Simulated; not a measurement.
# GaO5: what a guessed cell relaxes into, part 3 of 3

Where does this trial cell of GaO5 go when cell and atoms are let free?

DFT PBE, scalar-relativistic, plane waves, PAW.

## 5. Relaxation on the finer mesh

The end of the coarse run is made exact in the group found at a tolerance of 0.06 Å and reduced to its primitive cell.

The input, input.yaml:

```yaml
crystal:
  lattice:
    - [-3.0423558207, 3.0423558207, 1.9809534118]
    - [3.0423558207, -3.0423558207, 1.9809534118]
    - [3.0423558207, 3.0423558207, -1.9809534118]
  atoms:
    - { symbol: Ga, position: [0.0, 0.0, 0.0] }
    - { symbol: O, position: [0.282111555, 0.8434507412, 0.1255622962], spin: 1.38 }
    - { symbol: O, position: [0.5, 0.5, 0.0], spin: 1.38 }
    - { symbol: O, position: [0.717888445, 0.1565492588, 0.8744377038], spin: 1.38 }
    - { symbol: O, position: [0.1565492588, 0.282111555, 0.4386608138], spin: 1.38 }
    - { symbol: O, position: [0.8434507412, 0.717888445, 0.5613391862], spin: 1.38 }
basis:
  ecutwfc: 420
kpoints:
  mp_grid: { grid: [12, 12, 12] }
hamiltonian:
  xc: pbe
scf:
  occupations: { method: gaussian, width: 0.1 }
output:
  forces: true
  stress: true
  eigenvalues: true
  populations: true
  write_density: true
  write_potential: true
  elf: true
  volumetric_format: npy
magnetization:
  spin_polarized: true
relax:
  adjacent_minimum: "off"
  f_tol: 0.01
  max_steps: 80
  cell: { stress_tol: 0.05 }
```

The run is started by

```
$ dft run input.yaml --threads 1 --pin off --max-ram 2560MiB --backend cpu --events-out ev --progress --plain --runs-dir out
```

Standard output:

```text
Warning: RAYON_NUM_THREADS=1 ignored (pool sized by the plan → 1); use --threads N
Engine: dft, x86_64-unknown-linux-gnu
Pseudopotentials: kind: paw
Pseudopotential: Ga, paw, valence charge 13, recommended cutoff 420 eV (normal), Ga.paw
Pseudopotential: O, paw, valence charge 6, recommended cutoff 420 eV (normal), O.paw
Functional definition: PBE
  parameter kappa = 0.804
  parameter beta = 0.06672455060314922
  exchange = pbe_x(kappa = kappa, mu = beta*pi^2/3)
  correlation = pbe_c(beta = beta)
Crystal: 6 atoms, lattice volume = 73.342 Å³
Basis set: ecut = 420 eV, 1423 PW (Γ), exchange–correlation on 64×64×64 points (8 copies of the dense FFT grid, shifted against one another)
Bands: 31, of which v1, the nominal top of the filled ones, is band 22 counted from 1 (21 counted from 0)
Symmetry: 8 space group operations
Space group: I4/m (ITA 87), of the structure as read, at distance tolerance 4.2e-5 Å
Magnetic group: BNS 87.75 (UNI 735), of the structure as read, at distance tolerance 4.2e-5 Å
k-points: 242 of 1728
Non-local potential: Ga, projectors of the file, l = 0: 2, l = 1: 2, l = 2: 3, l = 3: 1
Non-local potential: O, projectors of the file, l = 0: 2, l = 1: 2, l = 2: 1
PAW form: soft (Blöchl's): semilocal exchange-correlation on the pseudo side does not see the compensation charge
PAW one-centre angular grid: Ga, 590 points (default); XC on 64 Gauss nodes
PAW one-centre angular grid: O, 110 points (default); XC on 64 Gauss nodes
Initial density: superposition of atomic densities (chi_scale 0.1, normalization cell, long waves kept (reshape's long-wave potential 0.07 eV rms))
Starting moments: Σ|m| = 6.9 μB on 5 of 6 sites
Initial wavefunctions: pseudopotential atomic-orbital guess
Functional: x = pbe(κ = 0.804, μ = 0.2195149727645171), c = pbe(β = 0.06672455060314922)
SCF iter   1: F=—  HF=-6603.667465 eV  |F-HF|=—  |Δ(HF+E_count)|=         —  Δρ=6.16e-2 (↑3.36e-2 ↓6.16e-2)  dr2=3.61e0  dr2_m=7.33e-1  M=6.672 μB ∫|m|=6.809 μB  β_m=0.30  ethr=3.10e-3  ⟨swp⟩=5.7  Hψ=58352  notcnv=0  defer=51
preconditioner: auto → Kerker (q_TF=auto, 2.496 Å⁻¹)  [metal: Δε(μ)=0.001 eV  Ē_g=16.654 eV  σ=0.100 eV  W_gap=0.01  n_scr=16 (ndim 8)  ℏωp=28.4 eV  f_vac=0.057  D(μ)=6.13/eV (n_scr^D=70)]
spin=Collinear: Kerker preconditioning applied to the charge; magnetization (m = ρ↑ − ρ↓) channel mixes plain (no charge-response kernel on spin).
SCF iter   2: F=—  HF=-6603.448728 eV  |F-HF|=—  |Δ(HF+E_count)|=   2.19e-1  Δρ=3.58e-2 (↑2.84e-2 ↓3.58e-2)  dr2=8.02e-1  dr2_m=3.86e-1  M=6.999 μB ∫|m|=7.115 μB  β_m=1.00  ethr=3.10e-3  ⟨swp⟩=3.0  Hψ=29129  notcnv=0  defer=1704
SCF iter   3: F=—  HF=-6603.462684 eV  |F-HF|=—  |Δ(HF+E_count)|=   1.40e-2  Δρ=1.98e-2 (↑1.55e-2 ↓1.98e-2)  dr2=5.28e-1  dr2_m=2.41e-2  M=7.000 μB ∫|m|=7.149 μB  β_m=0.30  ethr=1.87e-3  ⟨swp⟩=2.8  Hψ=24280  notcnv=0  defer=1711
SCF iter   4: F=—  HF=-6603.334799 eV  |F-HF|=—  |Δ(HF+E_count)|=   1.28e-1  Δρ=8.36e-3 (↑8.36e-3 ↓7.71e-3)  dr2=8.42e-2  dr2_m=1.74e-2  M=7.000 μB ∫|m|=7.140 μB  β_m=0.30  ethr=1.23e-3  ⟨swp⟩=2.3  Hψ=26387  notcnv=0  defer=1741
SCF iter   5: F=—  HF=-6603.375961 eV  |F-HF|=—  |Δ(HF+E_count)|=   4.12e-2  Δρ=4.95e-3 (↑4.95e-3 ↓3.77e-3)  dr2=3.61e-2  dr2_m=9.21e-3  M=7.000 μB ∫|m|=7.142 μB  β_m=1.00  ethr=1.96e-4  ⟨swp⟩=2.0  Hψ=25709  notcnv=0  defer=1746
SCF iter   6: F=—  HF=-6603.391066 eV  |F-HF|=—  |Δ(HF+E_count)|=   1.51e-2  Δρ=3.84e-3 (↑3.06e-3 ↓3.84e-3)  dr2=1.51e-2  dr2_m=1.24e-3  M=7.000 μB ∫|m|=7.141 μB  β_m=0.30  ethr=8.39e-5  ⟨swp⟩=2.0  Hψ=26474  notcnv=0  defer=1746
SCF iter   7: F=—  HF=-6603.398695 eV  |F-HF|=—  |Δ(HF+E_count)|=   7.63e-3  Δρ=1.81e-3 (↑8.18e-4 ↓1.81e-3)  dr2=4.68e-3  dr2_m=3.68e-4  M=7.000 μB ∫|m|=7.144 μB  β_m=0.30  ethr=3.52e-5  ⟨swp⟩=2.1  Hψ=22469  notcnv=0  defer=1746
SCF iter   8: F=—  HF=-6603.406240 eV  |F-HF|=—  |Δ(HF+E_count)|=   7.54e-3  Δρ=1.79e-3 (↑8.33e-4 ↓1.79e-3)  dr2=1.54e-3  dr2_m=4.31e-4  M=7.000 μB ∫|m|=7.143 μB  β_m=1.00  ethr=1.09e-5  ⟨swp⟩=2.0  Hψ=20690  notcnv=0  defer=1745
SCF iter   9: F=—  HF=-6603.410449 eV  |F-HF|=—  |Δ(HF+E_count)|=   4.21e-3  Δρ=6.94e-4 (↑4.07e-4 ↓6.94e-4)  dr2=5.38e-4  dr2_m=4.75e-5  M=7.000 μB ∫|m|=7.144 μB  β_m=1.00  ethr=3.58e-6  ⟨swp⟩=2.5  Hψ=23247  notcnv=0  defer=1743
SCF iter  10: F=—  HF=-6603.412578 eV  |F-HF|=—  |Δ(HF+E_count)|=   2.13e-3  Δρ=3.32e-4 (↑3.29e-4 ↓3.32e-4)  dr2=1.06e-4  dr2_m=2.96e-5  M=7.000 μB ∫|m|=7.144 μB  β_m=0.30  ethr=1.25e-6  ⟨swp⟩=2.4  Hψ=22147  notcnv=0  defer=1742
Mixer restart at iter 10: flushing history
spin-set hold released at iteration 10 (site moments contracting): the magnetisation degrees of freedom join the quasi-Newton model from the next iteration; the mixer history was flushed
SCF iter  11: F=—  HF=-6603.413715 eV  |F-HF|=—  |Δ(HF+E_count)|=   1.14e-3  Δρ=2.53e-4 (↑2.53e-4 ↓1.95e-4)  dr2=5.68e-5  dr2_m=1.67e-5  M=7.000 μB ∫|m|=7.144 μB  β_m=0.65  ethr=2.46e-7  ⟨swp⟩=2.0  Hψ=22538  notcnv=0  defer=1740
SCF iter  12: F=—  HF=-6603.414952 eV  |F-HF|=—  |Δ(HF+E_count)|=   1.24e-3  Δρ=4.90e-4 (↑1.12e-4 ↓4.90e-4)  dr2=2.65e-4  dr2_m=3.24e-5  M=7.000 μB ∫|m|=7.145 μB  β_m=0.53  ethr=1.32e-7  ⟨swp⟩=2.0  Hψ=24096  notcnv=0  defer=1740
SCF iter  13: F=—  HF=-6603.414933 eV  |F-HF|=—  |Δ(HF+E_count)|=   1.86e-5  Δρ=1.76e-4 (↑4.65e-5 ↓1.76e-4)  dr2=1.54e-5  dr2_m=6.00e-6  M=7.000 μB ∫|m|=7.145 μB  β_m=0.77  ethr=1.32e-7  ⟨swp⟩=2.3  Hψ=23753  notcnv=0  defer=1740
SCF iter  14: F=—  HF=-6603.414886 eV  |F-HF|=—  |Δ(HF+E_count)|=   4.65e-5  Δρ=6.39e-5 (↑3.32e-5 ↓6.39e-5)  dr2=7.15e-6  dr2_m=4.28e-7  M=7.000 μB ∫|m|=7.144 μB  β_m=0.67  ethr=3.59e-8  ⟨swp⟩=2.0  Hψ=22878  notcnv=0  defer=1738
SCF iter  15: F=—  HF=-6603.414885 eV  |F-HF|=—  |Δ(HF+E_count)|=   1.20e-6  Δρ=1.95e-5 (↑1.45e-5 ↓1.95e-5)  dr2=1.18e-6  dr2_m=7.49e-8  M=7.000 μB ∫|m|=7.144 μB  β_m=0.84  ethr=1.66e-8  ⟨swp⟩=2.7  Hψ=25064  notcnv=0  defer=1738
SCF iter  16: F=—  HF=-6603.414886 eV  |F-HF|=—  |Δ(HF+E_count)|=   2.56e-7  Δρ=1.29e-5 (↑7.68e-6 ↓1.29e-5)  dr2=3.61e-7  dr2_m=3.21e-8  M=7.000 μB ∫|m|=7.144 μB  β_m=0.92  ethr=2.75e-9  ⟨swp⟩=1.6  Hψ=15416  notcnv=0  defer=1738
SCF iter  17: F=-6603.414886 eV  HF=-6603.414886 eV  |F-HF|=8.32e-9  |Δ(HF+E_count)|=   1.58e-7  Δρ=2.92e-6 (↑1.86e-6 ↓2.92e-6)  dr2=1.19e-8  dr2_m=1.59e-9  M=7.000 μB ∫|m|=7.144 μB  ethr=2.33e-10  ⟨swp⟩=11.0  Hψ=101674  notcnv=0
SCF 1 converged in 17 iterations: F = -6603.414886 eV  dr2 = 1.19e-8
relax step   1: F+E_penalty+E_count = -6603.41488567 eV  Δ(F+E_penalty+E_count) = +0.000e0 eV  max|allowed force component| = 5.702e-3 eV/Å  Δτ_max = 0.0000 Å  P = +0.058 GPa  Ω = 73.342 Å³  (17 SCF iters, dr2 threshold 1.00e-7 eV, accepted)
[... 13 lines left out ...]
relax step   2: F+E_penalty+E_count = -6603.41458784 eV  Δ(F+E_penalty+E_count) = +2.978e-4 eV  max|allowed force component| = 3.338e-3 eV/Å  Δτ_max = 0.0012 Å  P = +0.021 GPa  Ω = 73.400 Å³  energy of the carried Pulay correction = -3.202e-4 eV  (5 SCF iters, dr2 threshold 1.31e-8 eV, accepted)
[... 10 lines left out ...]
relax step   3: F+E_penalty+E_count = -6603.41496492 eV  Δ(F+E_penalty+E_count) = -3.771e-4 eV  max|allowed force component| = 3.336e-3 eV/Å  Δτ_max = 0.0000 Å  P = +0.029 GPa  Ω = 73.400 Å³  stress off target by 4.08e-2 GPa  SCF on the basis re-selected at this cell (its energy is not comparable with the rows above)  (6 SCF iters)
basis re-selected at this cell: Δ(F+E_penalty+E_count) = -3.771e-4 eV, ΔP = +0.008 GPa vs the last step (what re-selecting the basis moved, of the pressure what is left beyond the Pulay correction that the steps carried, after the strain that the cell walked since its last selection, with what the two solves' SCF thresholds leave and, on support functions, any second-order correction that the steps lacked; it is no measure of the basis error at this ecutwfc). This SCF's stress stands 4.08e-2 GPa from its target on what of the cell is left free (relax.cell.stress_tol is 5.00e-2 GPa) and its largest allowed force component is 3.34e-3 eV/Å (relax.f_tol is 1.00e-2 eV/Å): within both
SCF converged after 6 iterations
Magnetization: 7.0000 μB (25.0000 up, 18.0000 down)
Absolute magnetization: 7.1421 μB (∫|ρ↑−ρ↓|, with the PAW one-centre terms)
Spin contamination: 0.0309 ħ² per cell (⟨S²⟩ above its minimum at these occupations)
Per-site moments (μB) at R_I (Å): [(0.004612244160677246, 0.809912065589626), (1.3025185797966978, 0.8099120655896261), (1.0532739653972645, 0.8172305441433328), (1.3025185797966974, 0.809912065589626), (1.3025185797966976, 0.8099120655896264), (1.3025185797966976, 0.8099120655896263)]
Free energy (F): -6603.414965 eV
Harris-Foulkes:  -6603.414965 eV  (|F-HF|=1.73e-11)
Internal energy: -6603.397103 eV  (E = F + TS)
E sigma→0 (E₀):  -6603.406034 eV
Entropy (-TS):   -0.017862 eV (-2.977 meV/atom)
Fermi energy:    2.415035 eV
--- Per-component energies (eV) ---
  E_band       = -242.514296
  E_kinetic    = 957.638356
  E_local      = -4035.861173  (includes V_loc(G=0)·N_el)
  E_nonlocal   = 679.340582
  E_hartree    = 1633.143699
  E_xc         = -423.854539
  E_vxc        = -509.967877  (∫ρ·V_xc dr)
  E_paw        = -2783.515812  (= ΣΔE_a)
  E_vpaw       = -599.962850  (= ΣTr[D̂ρ^β])
  E_aug_tail   = 0.011263  (compensation charges beyond the density's cutoff)
  E_ewald      = -2630.299479
  E_smearing   = -0.017862  (= −TS)
  E_closure    = -0.000000  (closes the sum)
  Σ components = -6603.414965   (vs F -6603.414965, Δ=0.00e0)
--- Forces (eV/Å), atoms counted from 1 ---
  atom   1  Ga     0.00000000    -0.00000000    -0.00000000
  atom   2  O     -0.00333553     0.00165991     0.00000000
  atom   3  O      0.00000000    -0.00000000    -0.00000000
  atom   4  O      0.00333553    -0.00165991     0.00000000
  atom   5  O      0.00165991     0.00333553     0.00000000
  atom   6  O     -0.00165991    -0.00333553     0.00000000
  max |Σ_I F_I| component: 2.08e-17 eV/Å
--- Stress (GPa, compression-positive) ---
        0.040807       0.000000      -0.000000
       -0.000000       0.040807       0.000000
       -0.000000       0.000000       0.006060
  P = ⅓ Tr σ = 0.0292 GPa (0.292 kbar)
--- Band table (eV; the first three rows and the last of 484) ---
  k-point 0 ↑: bands = ["-16.9032", "-15.5697", "-15.2190", "-14.4646", "-14.4646", "-10.3072", "-10.2889", "-10.2889", "-10.1117", "-9.7779", "-2.4288", "-2.4288", "-2.0147", "-1.6746", "-1.0875", "-1.0875", "-0.6865", "0.0525", "0.2348", "0.2348", "1.0884", "1.3782", "1.4805", "1.4805", "2.0031", "7.8467", "13.4235", "15.6289", "15.8000", "15.8000", "18.3384"]
[... 3 lines left out ...]
--- Relaxed structure (2 steps of the walk, 2 accepted, 1 SCFs on fresh bases) ---
  F+E_penalty+E_count = -6603.41496492 eV   max|allowed force component| = 3.336e-3 eV/Å   (the final SCF, on the basis selected at the relaxed cell)
  cell:  # Å, volume = 73.3999 Å³
    - [-3.0433878293123735, 3.0433878293123735, 1.981164955498989]
    - [3.0433878293123735, -3.0433878293123735, 1.981164955498989]
    - [3.0433878293123735, 3.0433878293123735, -1.981164955498989]
  atoms:
    - { symbol: Ga, position: [1.1071714685780035e-36, 2.9697440524780722e-21, 2.9697440524780632e-21] }
    - { symbol: O, position: [0.2819657116050579, 0.8433219524960015, 0.12528766410105974] }
    - { symbol: O, position: [0.4999999999999999, 0.4999999999999999, 2.9697440524783517e-21] }
    - { symbol: O, position: [0.7180342883949422, 0.1566780475039984, 0.8747123358989405] }
    - { symbol: O, position: [0.15667804750399839, 0.2819657116050582, 0.4386437591090565] }
    - { symbol: O, position: [0.8433219524960015, 0.7180342883949418, 0.5613562408909436] }
--- Löwdin populations: 6 sites ---
  site symbol       q [e]    m [muB]
     0     Ga     12.0062    -0.1321
     1      O      6.1589     1.4874
     2      O      6.2289     1.1991
     3      O      6.1589     1.4874
     4      O      6.1589     1.4874
     5      O      6.1589     1.4874
  spilling = 0.003006 (of n_electrons = 43.000000)
```

Run time: 6.2 min. Hardware: 1 thread of Intel Xeon at 2.50GHz (Skylake/Cascade Lake), shared host; peak memory 0.98 GiB.

The steps of the relaxation:

| step | E - E(step 1) (eV/cell) | largest force component (eV/Å) | pressure (GPa) | volume (Å³) |
| --- | --- | --- | --- | --- |
| 1 | 0.0000 | 0.0057 | 0.06 | 73.34 |
| 2 | 0.0003 | 0.0033 | 0.02 | 73.40 |
| 3 | -0.0001 | 0.0033 | 0.03 | 73.40 |

Step 1 is the start. Step 3 repeats the geometry before it on a plane-wave basis chosen anew for that cell, so its energy need not be comparable with the rows above.

Lengths and angles in the start's conventional setting:

|  | before | after | change |
| --- | --- | --- | --- |
| a (Å) | 6.085 | 6.087 | 0.0 % |
| b (Å) | 6.085 | 6.087 | 0.0 % |
| c (Å) | 3.962 | 3.962 | 0.0 % |
| volume (Å³/atom) | 12.22 | 12.23 | +0.1 % |
| shortest distance (Å) | 1.963 | 1.963 | 0.0 % |
| space group (0.01 Å) | I4/m | I4/m | same |

Forces and stress were held to the start's 8 operations: a distortion of lower symmetry was not tested.

By site:

```
atom  moment in the atom's sphere (μB)  Löwdin electrons
 Ga1                              0.00             12.01
  O2                              1.30              6.16
  O3                              1.05              6.23
  O4                              1.30              6.16
  O5                              1.30              6.16
  O6                              1.30              6.16
```

Axes a, b and c in the maps are those of this run's conventional cell (a, b, c = 6.087, 6.087, 3.962 Å).

Density in a lattice plane of the grid's cell (edges 6.09 and 6.09 Å, at 0.000 of the third edge), which holds Ga and O.

Ten even steps from ' ' (0.02 e/Å³) to '@' (53.00 e/Å³):
```
==::                                          ::
                                                
            ......                              
              ..                                
                                        ....    
                                        ....    
                                                
                                                
                        ..                      
                      ......                    
                        ..                      
                                                
                                                
      ....                                      
      ....                                      
                                  ..            
                                ......          
                                                
==::                                          ::
@@++..                                      ..++
```
Columns run along the first of these edges and rows up along the second, over one cell in 24 and 20 even steps from the bottom left corner. Atoms in the plane (fractional): Ga at (0.00, 0.00), O at (0.84, 0.72), O at (0.50, 0.50), O at (0.16, 0.28), O at (0.28, 0.84), O at (0.72, 0.16).

ELF in the same plane.

Values, 12 rows by 12 columns:
```
0.07 0.17 0.63 0.79 0.82 0.68 0.06 0.01 0.03 0.08 0.21 0.17
0.19 0.21 0.80 0.50 0.74 0.79 0.11 0.01 0.10 0.58 0.80 0.63
0.47 0.08 0.58 0.80 0.84 0.44 0.03 0.02 0.30 0.80 0.50 0.79
0.50 0.03 0.10 0.30 0.14 0.11 0.41 0.20 0.14 0.84 0.74 0.82
0.19 0.01 0.01 0.02 0.20 0.75 0.78 0.75 0.11 0.44 0.79 0.68
0.01 0.06 0.11 0.03 0.40 0.78 0.29 0.78 0.40 0.03 0.11 0.06
0.19 0.68 0.79 0.44 0.11 0.75 0.78 0.75 0.20 0.02 0.01 0.01
0.50 0.82 0.74 0.84 0.14 0.20 0.41 0.11 0.14 0.30 0.10 0.03
0.47 0.79 0.50 0.80 0.30 0.02 0.03 0.44 0.84 0.80 0.58 0.08
0.19 0.63 0.80 0.58 0.10 0.01 0.11 0.79 0.74 0.50 0.80 0.21
0.07 0.17 0.21 0.08 0.03 0.01 0.06 0.68 0.82 0.79 0.63 0.17
0.45 0.07 0.19 0.47 0.50 0.19 0.01 0.19 0.50 0.47 0.19 0.07
```
Columns run along the first of these edges and rows up along the second, over one cell in 12 and 12 even steps from the bottom left corner. Atoms in the plane (fractional): Ga at (0.00, 0.00), O at (0.84, 0.72), O at (0.50, 0.50), O at (0.16, 0.28), O at (0.28, 0.84), O at (0.72, 0.16).

Both are smooth fields of the valence electrons: close to the nuclei they are not physical.

Spin density (up less down) in a lattice plane of the grid's cell (edges 6.09 and 6.09 Å, at 0.000 of the third edge), which holds Ga and O.

Values in e/Å³, 12 rows by 12 columns:
```
 0.02 -0.01  0.05  0.66  0.79  0.08  0.00  0.00  0.00  0.01  0.00 -0.01
 0.00  0.00  0.20  1.82  1.03  0.09  0.00  0.00  0.01  0.11  0.20  0.05
 0.05  0.01  0.11  0.69  0.30  0.02  0.00  0.00  0.03  0.68  1.82  0.67
 0.06  0.00  0.01  0.03  0.01  0.02  0.05  0.02  0.01  0.30  1.04  0.79
 0.02  0.00  0.00  0.00  0.02  0.29  0.91  0.29  0.02  0.02  0.09  0.08
 0.00  0.00  0.00  0.00  0.05  0.91  1.67  0.91  0.05  0.00  0.00  0.00
 0.02  0.08  0.09  0.02  0.02  0.29  0.91  0.29  0.02  0.00  0.00  0.00
 0.06  0.79  1.04  0.30  0.01  0.02  0.05  0.02  0.01  0.03  0.01  0.00
 0.05  0.67  1.82  0.68  0.03  0.00  0.00  0.02  0.30  0.69  0.11  0.01
 0.00  0.05  0.20  0.11  0.01  0.00  0.00  0.09  1.03  1.82  0.20  0.00
 0.02 -0.01  0.00  0.01  0.00  0.00  0.00  0.08  0.79  0.66  0.05 -0.01
 0.30  0.02  0.00  0.05  0.06  0.02  0.00  0.02  0.06  0.05  0.00  0.02
```
Columns run along the first of these edges and rows up along the second, over one cell in 12 and 12 even steps from the bottom left corner. Atoms in the plane (fractional): Ga at (0.00, 0.00), O at (0.84, 0.72), O at (0.50, 0.50), O at (0.16, 0.28), O at (0.28, 0.84), O at (0.72, 0.16).

Maxima of ELF outside the ion cores: 0.87 beside O, off the lines to its neighbours, 0.6 Å from O; 0.87 in the shell around O, 0.6 Å from O.

## 6. Outcome

This closing draws on all 3 parts. Changes of volume or cell count from the first structure of part 1.

```
                                                              quantity                                                                      value
                                symmetry at the end (tolerance 0.05 Å)                                                  space group I4/m (No. 87)
                                                     conventional cell  a = 6.087 Å, b = 6.087 Å, c = 3.962 Å, α = 90.00°, β = 90.00°, γ = 90.00°
                                                                volume                                                              12.23 Å³/atom
energy over the elements (uncorrected; H, N, O, F and Cl as molecules)                                                              +0.74 eV/atom
                                                       gap on the mesh                                                               none (metal)
                                                          total moment                                                               7.00 μB/cell
```

**Reading.** The space group I4/m (No. 87) is kept, and the volume per atom grows by 16.9 % from the first guess. With a positive formation energy it can't be a ground state. No finished test with a distortion of lower symmetry is shown, so the end may be a saddle point. Other magnetic orders were not searched.
